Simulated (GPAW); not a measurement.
# DyAs (Fm-3m) in GPAW: single point with PBE

Aim: the single point of DyAs with PBE.

Program: GPAW 26.7.0. These are calculated values, not measurements. Logs are shortened: lines on timing, memory, paths and dates and some standing lists are left out, and cuts for length are marked. The log counts tension as positive stress, the text compression.

## Step 1: The structure

The structure is cubic, space group Fm-3m (No. 225). The conventional cell has a = 5.780 Å, b = 5.780 Å, c = 5.780 Å, α = 90.00°, β = 90.00°, γ = 90.00°. Around Dy (site symmetry m-3m) lie 6 As at 2.89 Å. As (site symmetry m-3m) is surrounded by 6 Dy at 2.89 Å.

## Step 2: Single point, PBE, collinear spin, ferromagnetic start

run.py reads:

```python
from ase import Atoms
from ase.dft.bandgap import bandgap
from ase.io import write
from ase.units import GPa
from gpaw import GPAW, PW

atoms = Atoms(['Dy', 'As'],
              cell=[[0.0, 2.89, 2.89],
                    [2.89, 0.0, 2.89],
                    [2.89, 2.89, 0.0]],
              scaled_positions=[[0.0, 0.0, 0.0],
                                [0.5, 0.5, 0.5]],
              pbc=True)
atoms.set_initial_magnetic_moments([6.5, 0.0])

calc = GPAW(mode=PW(800),
            xc='PBE',
            kpts={'size': (8, 8, 8), 'gamma': True},
            occupations={'name': 'fermi-dirac', 'width': 0.05},
            nbands=26,
            convergence={'density': 1e-05, 'energy': 1e-05},
            maxiter=150,
            txt='gpaw.txt')
atoms.calc = calc
energy = atoms.get_potential_energy()
forces = atoms.get_forces()
stress = atoms.get_stress()
calc.write('gs.gpw')
write('result.traj', atoms)
print(f'Energy: {energy:.6f} eV')
print('Forces (eV/A):')
print(forces.round(4))
print('Stress (GPa):', (stress / GPa).round(3))
print('Moments:', calc.get_magnetic_moments().round(3))
print('Fermi level:', round(calc.get_fermi_level(), 4), 'eV')
print(f'Gap: {bandgap(calc)[0]:.4f} eV, direct: {bandgap(calc, direct=True)[0]:.4f} eV')
```

Potentials or basis: GPAW PAW data sets (gpaw-data 1.2.1), pw.

Launch:

```
> OMP_NUM_THREADS=1 python run.py
```

gpaw.txt:

```text
__  _  _
 | _ |_)|_||  |
 |__||  | ||/\| - 26.7.0

Input parameters:
  mode=PW(ecut=800.0),
  convergence={'density': 1e-05, 'energy': 1e-05},
  kpts=MonkhorstPack(size=(8, 8, 8), gamma=True),
  maxiter=150,
  nbands=26,
  occupations=Occupations(name='fermi-dirac', width=0.05),
  xc=XC(name='PBE')

Diagonalizing LCAO Hamiltonian
Converting LCAO to pw mode

                As

       Dy

Atoms  # Å, Bohr magnetons
|   | symbol |        x |        y |        z |    initial magnetic moments |
|---|--------|----------|----------|----------|-----------------------------|
| 0 |     Dy | 0.000000 | 0.000000 | 0.000000 | ( 0.0000,  0.0000,  6.5000) |
| 1 |     As | 2.890000 | 2.890000 | 2.890000 | ( 0.0000,  0.0000,  0.0000) |

Unit cell  # Å
| periodic |        x |        y |        z |  lengths |    angles |
|----------|----------|----------|----------|----------|-----------|
|      yes | 0.000000 | 2.890000 | 2.890000 | 4.087077 | 60.000000 |
|      yes | 2.890000 | 0.000000 | 2.890000 | 4.087077 | 60.000000 |
|      yes | 2.890000 | 2.890000 | 0.000000 | 4.087077 | 60.000000 |

Number of symmetries: 48
Symmetry operations  # r_c * U_cc + t_c -> r_c
|    | kind |            matrix            |
|----|------|------------------------------|
|  0 |  σ   |  1, 0, 0,  1, 0,-1,  1,-1, 0 |
|  1 |  C2  |  1, 0, 0,  1,-1, 0,  1, 0,-1 |
|  2 |  E   |  1, 0, 0,  0, 1, 0,  0, 0, 1 |
|  3 |  σ   |  1, 0, 0,  0, 0, 1,  0, 1, 0 |
|  4 |  C4  |  1, 0,-1,  1, 0, 0,  1,-1, 0 |
|  5 |  S6  |  1, 0,-1,  1,-1, 0,  1, 0, 0 |
|  6 |  σ   |  1, 0,-1,  0, 1,-1,  0, 0,-1 |
|  7 |  C3  |  1, 0,-1,  0, 0,-1,  0, 1,-1 |
|  8 |  S6  |  1,-1, 0,  1, 0, 0,  1, 0,-1 |
|  9 |  C4  |  1,-1, 0,  1, 0,-1,  1, 0, 0 |
| 10 |  C3  |  1,-1, 0,  0,-1, 1,  0,-1, 0 |
| 11 |  σ   |  1,-1, 0,  0,-1, 0,  0,-1, 1 |
| 12 |  σ   |  0, 1, 0,  1, 0, 0,  0, 0, 1 |
| 13 |  C4  |  0, 1, 0,  0, 1,-1, -1, 1, 0 |
| 14 |  C3  |  0, 1, 0,  0, 0, 1,  1, 0, 0 |
| 15 |  S6  |  0, 1, 0, -1, 1, 0,  0, 1,-1 |
| 16 |  C2  |  0, 1,-1,  1, 0,-1,  0, 0,-1 |
| 17 |  σ   |  0, 1,-1,  0, 1, 0, -1, 1, 0 |
| 18 |  S4  |  0, 1,-1,  0, 0,-1,  1, 0,-1 |
| 19 |  C4  |  0, 1,-1, -1, 1, 0,  0, 1, 0 |
| 20 |  C3  |  0, 0, 1,  1, 0, 0,  0, 1, 0 |
| 21 |  σ   |  0, 0, 1,  0, 1, 0,  1, 0, 0 |
| 22 |  S6  |  0, 0, 1,  0,-1, 1, -1, 0, 1 |
| 23 |  C4  |  0, 0, 1, -1, 0, 1,  0,-1, 1 |
| 24 |  S4  |  0, 0,-1,  1, 0,-1,  0, 1,-1 |
| 25 |  C3  |  0, 0,-1,  0, 1,-1,  1, 0,-1 |
| 26 |  C2  |  0, 0,-1,  0,-1, 0, -1, 0, 0 |
| 27 |  S6  |  0, 0,-1, -1, 0, 0,  0,-1, 0 |
| 28 |  S4  |  0,-1, 1,  1,-1, 0,  0,-1, 0 |
| 29 |  C4  |  0,-1, 1,  0, 0, 1, -1, 0, 1 |
| 30 |  C2  |  0,-1, 1,  0,-1, 0,  1,-1, 0 |
| 31 |  σ   |  0,-1, 1, -1, 0, 1,  0, 0, 1 |
| 32 |  C3  |  0,-1, 0,  1,-1, 0,  0,-1, 1 |
| 33 |  S6  |  0,-1, 0,  0, 0,-1, -1, 0, 0 |
| 34 |  S4  |  0,-1, 0,  0,-1, 1,  1,-1, 0 |
| 35 |  C2  |  0,-1, 0, -1, 0, 0,  0, 0,-1 |
| 36 |  C2  | -1, 1, 0,  0, 1, 0,  0, 1,-1 |
| 37 |  S6  | -1, 1, 0,  0, 1,-1,  0, 1, 0 |
| 38 |  S4  | -1, 1, 0, -1, 0, 1, -1, 0, 0 |
| 39 |  C3  | -1, 1, 0, -1, 0, 0, -1, 0, 1 |
| 40 |  S6  | -1, 0, 1,  0, 0, 1,  0,-1, 1 |
| 41 |  C2  | -1, 0, 1,  0,-1, 1,  0, 0, 1 |
| 42 |  C3  | -1, 0, 1, -1, 1, 0, -1, 0, 0 |
| 43 |  S4  | -1, 0, 1, -1, 0, 0, -1, 1, 0 |
| 44 |  C2  | -1, 0, 0,  0, 0,-1,  0,-1, 0 |
| 45 |  i   | -1, 0, 0,  0,-1, 0,  0, 0,-1 |
| 46 |  σ   | -1, 0, 0, -1, 1, 0, -1, 0, 1 |
| 47 |  C2  | -1, 0, 0, -1, 0, 1, -1, 1, 0 |

BZ-sampling:
  Number of BZ points: 512
  Number of IBZ points: 29

  Monkhorst-Pack size: [8, 8, 8]
  Monkhorst-Pack shift: [0.0625, 0.0625, 0.0625]

K-points  # in reciprocal-cell coordinates
|     |                                coordinates |     weight |
|-----|--------------------------------------------|------------|
|   0 | (  0.00000000,   0.00000000,   0.00000000) | 0.00195312 |
|   1 | (  0.12500000,   0.12500000,   0.00000000) | 0.01171875 |
|   2 | (  0.12500000,   0.12500000,   0.12500000) | 0.01562500 |
|   3 | (  0.25000000,   0.12500000,   0.12500000) | 0.02343750 |
|   4 | (  0.25000000,   0.25000000,   0.00000000) | 0.01171875 |
|   5 | (  0.25000000,   0.25000000,   0.12500000) | 0.04687500 |
|   6 | (  0.25000000,   0.25000000,   0.25000000) | 0.01562500 |
|   7 | (  0.37500000,   0.25000000,  -0.37500000) | 0.04687500 |
|   8 | (  0.37500000,   0.25000000,   0.12500000) | 0.04687500 |
|   9 | (  0.37500000,   0.25000000,   0.25000000) | 0.04687500 |
| ... |                                            |            |
|  28 | (  0.50000000,   0.50000000,   0.50000000) | 0.00781250 |

Plane wave coefficients: 2509
Cutoff: 800.0 eV

Spin-components: 2 (collinear spins)
Bands:           26
Projectors:      13
Spin-degeneracy: 1
Datatype:        complex128

Parallelization:
  kpt:    1
  domain: 1
  band:   1

Density:
  Valence electrons: 25.0
  Components: 2
  Grid points: [27 27 27]
  Charge: 0.0  # |e|

Potential:
  Grid points: [27 27 27]

species:
  Dy:
    name:    Dysprosium
    Z:       66.0
    valence: 20
    core:    46
    charge:  0.0  # [|e|]
    compensation charges:
      type: gauss
      rc: 0.35  # [Å]
      lmax: 2
    cutoffs:
      filter: 1.16  # [Å]
      core: 1.78  # [Å]
    projectors
    | kind |    occ | energy [eV] | rcut [Å] |
    |------|--------|-------------|----------|
    |   5s |  2.000 |     -48.920 |    1.164 |
    |   6s |  2.000 |      -3.747 |    1.164 |
    |   5p |  6.000 |     -25.351 |    1.164 |
    |   6p |  0.000 |      -1.160 |    1.164 |
    |   5d |  0.000 |      -1.171 |    1.164 |
    |   4f | 10.000 |      -3.103 |    1.164 |
    |    d |        |      26.040 |    1.164 |
    |    f |        |      24.108 |    1.164 |

    Using partial waves for Dy as LCAO basis

  As:
    name:    Arsenic
    Z:       33.0
    valence: 5
    core:    28
    charge:  0.0  # [|e|]
    compensation charges:
      type: gauss
      rc: 0.33  # [Å]
      lmax: 2
    cutoffs:
      filter: 1.87  # [Å]
      core: 2.96  # [Å]
    projectors
    | kind |    occ | energy [eV] | rcut [Å] |
    |------|--------|-------------|----------|
    |   4s |  2.000 |     -14.487 |    1.058 |
    |   4p |  3.000 |      -5.196 |    1.058 |
    |    s |        |      12.725 |    1.058 |
    |    p |        |      22.016 |    1.058 |
    |    d |        |       0.000 |    1.058 |

    Using partial waves for As as LCAO basis

Reference energy: -392317.427955  # eV

eigensolver:
  PPCG
  Converge bands: occupied
  niter=2

density mixing:
  MSR1-Mixer
  Pratt-step length: 0.05
  Maximum mixing coefficient: 0.75
  Old densities: 10
  SVD Regularization: 0.005
  Good broyden scale: 1.0
  Trust region scale: 1.0
  Backstep threshold: 4.0
  History deletion threshold: 6.0
  Fourier metric: weight=20.0, sigma=0.015

occupation numbers:
  Fermi-Dirac:
    width: 0.0500  # eV

poisson solver:
  ecut: 6400.0  # eV

xc functional:
  name: PBE with 2 nearest neighbor stencil

convergence criteria:
- Maximum integral of absolute [dens]ity change: 1e-05 electrons / valence electron
- Maximum [total energy] change in last 3 cyles: 1e-05 eV / valence electron
- Maximum integral of absolute [eigenst]ate change: 4e-08 eV^2 / valence electron
maximum number of iterations: 150

SCF iterations
|iter     | |      energy | eigst |  dens |  magmom |
|---------|-|-------------|-------|-------|---------|
|iter:   1| | -101.077353 | +0.50 |       |  +6.0854|
|iter:   2| |  -57.540303 | -0.92 | -0.15 |  +5.8045|
|iter:   3| | -445.605521 | +0.93 | -0.19 |  +2.1315|
|iter:   4| | -100.357355 | +0.66 | +0.04 |  +1.7698|
|iter:   5| | -138.357999 | +1.36 | -0.11 |  +1.6527|
|iter:   6| |  -26.209517 | +0.12 | -0.24 |  +0.5232|
|iter:   7| |  -38.732648 | +0.01 | -0.40 |  +0.1361|
|iter:   8| |  -63.346670 | +0.69 | -0.22 |  +0.0829|
|iter:   9| |  -19.379151 | +0.09 | -0.36 |  +0.0760|
|iter:  10| |  -27.402633 | +0.16 | -0.52 |  +0.1108|
|iter:  11| |  -13.863693 | -0.35 | -0.42 |  +0.0827|
[... 14 lines left out ...]
|iter:  26| |   -9.662796 | -4.87 | -2.51 |  -0.0848|
|iter:  27| |   -9.662996 | -5.04 | -2.83 |  -0.0938|
|iter:  28| |   -9.662682 | -6.11 | -3.07 |  -0.0973|
|iter:  29| |   -9.662425 | -7.29 | -3.01 |  -0.0989|
|iter:  30| |   -9.662072 | -6.88 | -2.94 |  -0.0998|
|iter:  31| |   -9.661669 | -6.25 | -2.85 |  -0.1006|
|iter:  32| |   -9.661762 | -6.14 | -2.80 |  -0.0898|
|iter:  33| |   -9.662466 | -6.45 | -2.49 |  -0.0976|
|iter:  34| |   -9.661930 | -6.25 | -2.94 |  -0.1034|
|iter:  35| |   -9.661797 | -6.46 | -3.12 |  -0.1070|
|iter:  36| |   -9.661699c| -7.38 | -3.72 |  -0.1076|
|iter:  37| |   -9.661631c| -7.34 | -3.80 |  -0.1085|
|iter:  38| |   -9.661632c| -8.66c| -4.58 |  -0.1084|
|iter:  39| |   -9.661629c| -8.15c| -4.74 |  -0.1083|
|iter:  40| |   -9.661631c| -8.82c| -4.60 |  -0.1084|
|iter:  41| |   -9.661634c| -9.07c| -4.91 |  -0.1084|
|iter:  42| |   -9.661634c|-10.01c| -5.90c|  -0.1084|

Converged in 42 steps
Energy contributions relative to reference atoms: (reference = -392317.427955)

Energy contributions:
  Kinetic:         -40.592552
  Coulomb:          36.198835
  Zero:              1.041398
  External:          0.000000
  Xc:               -6.231091
  Entropy:          -0.156447
  Spinorbit:         0.000000
  ----------------------------
  Free energy:      -9.739857
  Extrapolated:     -9.661634

dipole moment: (-30.429567, -30.429567, -30.429567)  # |e|*Ang

Total magnetic moment: (0.000000, 0.000000, -0.108412)

Local magnetic moments
|        x |        y |         z |
|----------|----------|-----------|
| 0.000000 | 0.000000 | -0.082796 |  # Dy   0
| 0.000000 | 0.000000 |  0.009913 |  # As   1

Fermi level: 7.632
Eigenvalues  # (at kpt = [0.000, 0.000, 0.000])
| band index |      eig [eV] | occ [0-1] |      eig [eV] | occ [0-1] |
|------------|---------------|-----------|---------------|-----------|
|          0 |       -37.047 |     1.000 |       -37.086 |     1.000 |
|        ... |               |           |               |           |
|          2 |       -13.103 |     1.000 |       -13.136 |     1.000 |
|          3 |       -13.103 |     1.000 |       -13.136 |     1.000 |
|          4 |        -3.016 |     1.000 |        -3.016 |     1.000 |
|          5 |         6.314 |     1.000 |         6.540 |     1.000 |
|          6 |         7.137 |     1.000 |         6.540 |     1.000 |
|          7 |         7.137 |     1.000 |         6.540 |     1.000 |
[... 8 lines left out ...]
|         16 |        10.095 |     0.000 |        10.153 |     0.000 |
|         17 |        10.095 |     0.000 |        10.153 |     0.000 |
|        ... |               |           |               |           |
|         25 |        24.091 |     0.000 |        24.053 |     0.000 |

No gap
No difference between direct/indirect transitions

Forces  # eV/Ang
|       x |       y |        z |
|---------|---------|----------|
| 0.00000 | 0.00000 | -0.00000 |  # Dy   0
| 0.00000 | 0.00000 | -0.00000 |  # As   1

Stress tensor  # eV/Ang^3
|         x |         y |         z |
|-----------|-----------|-----------|
| -0.020558 |  0.000000 |  0.000000 |
|  0.000000 | -0.020558 |  0.000000 |
|  0.000000 |  0.000000 | -0.020558 |

# Writing to gs.gpw (mode='')
```

Run time: 5.6 min. Hardware: 1 thread of Arm Neoverse V1, shared host; peak memory 0.26 GiB.

Results:

```yaml
Free_energy: -9.7399 eV
Pressure: 3.3 GPa
Band_gap_on_the_k_mesh: none (metal or under the smearing width)
Net_moment: -0.11 μB per cell
Site_moments: Dy -0.08; As +0.01 μB
```

Levels at points of the mesh, in eV from the Fermi level:
Spin up:
```tsv
k point	band 10	band 11	band 12	band 13	band 14	band 15
(0.00, 0.00, 0.00)	-0.20	-0.20	-0.20	1.64	1.64	1.64
(0.50, 0.50, 0.00)	-0.27	-0.10	-0.10	0.03	0.37	0.67
(0.50, 0.50, 0.50)	-0.28	-0.28	-0.19	0.03	0.05	0.05
```
Spin down:
| k point | band 11 | band 12 | band 13 | band 14 | band 15 | band 16 |
| --- | --- | --- | --- | --- | --- | --- |
| (0.00, 0.00, 0.00) | 0.00 | 0.11 | 1.42 | 1.42 | 1.42 | 2.52 |
| (0.50, 0.50, 0.00) | -0.38 | -0.07 | 0.22 | 0.39 | 0.54 | 0.54 |
| (0.50, 0.50, 0.50) | -0.77 | -0.08 | -0.08 | 0.01 | 0.19 | 4.67 |

Caveat: one-centre terms of the f shell are cut off; the magnetic or orbital state may not be the lowest; the run has no moments, though such compounds are often magnetic; a magnetic state may lie lower; spin-orbit coupling is left out, which moves the levels of the heavy elements; the moment fell far below its start of 6.5 μB, so a state of higher moment may lie lower in energy; without U or exact exchange the f levels are misplaced, which can shift volumes.
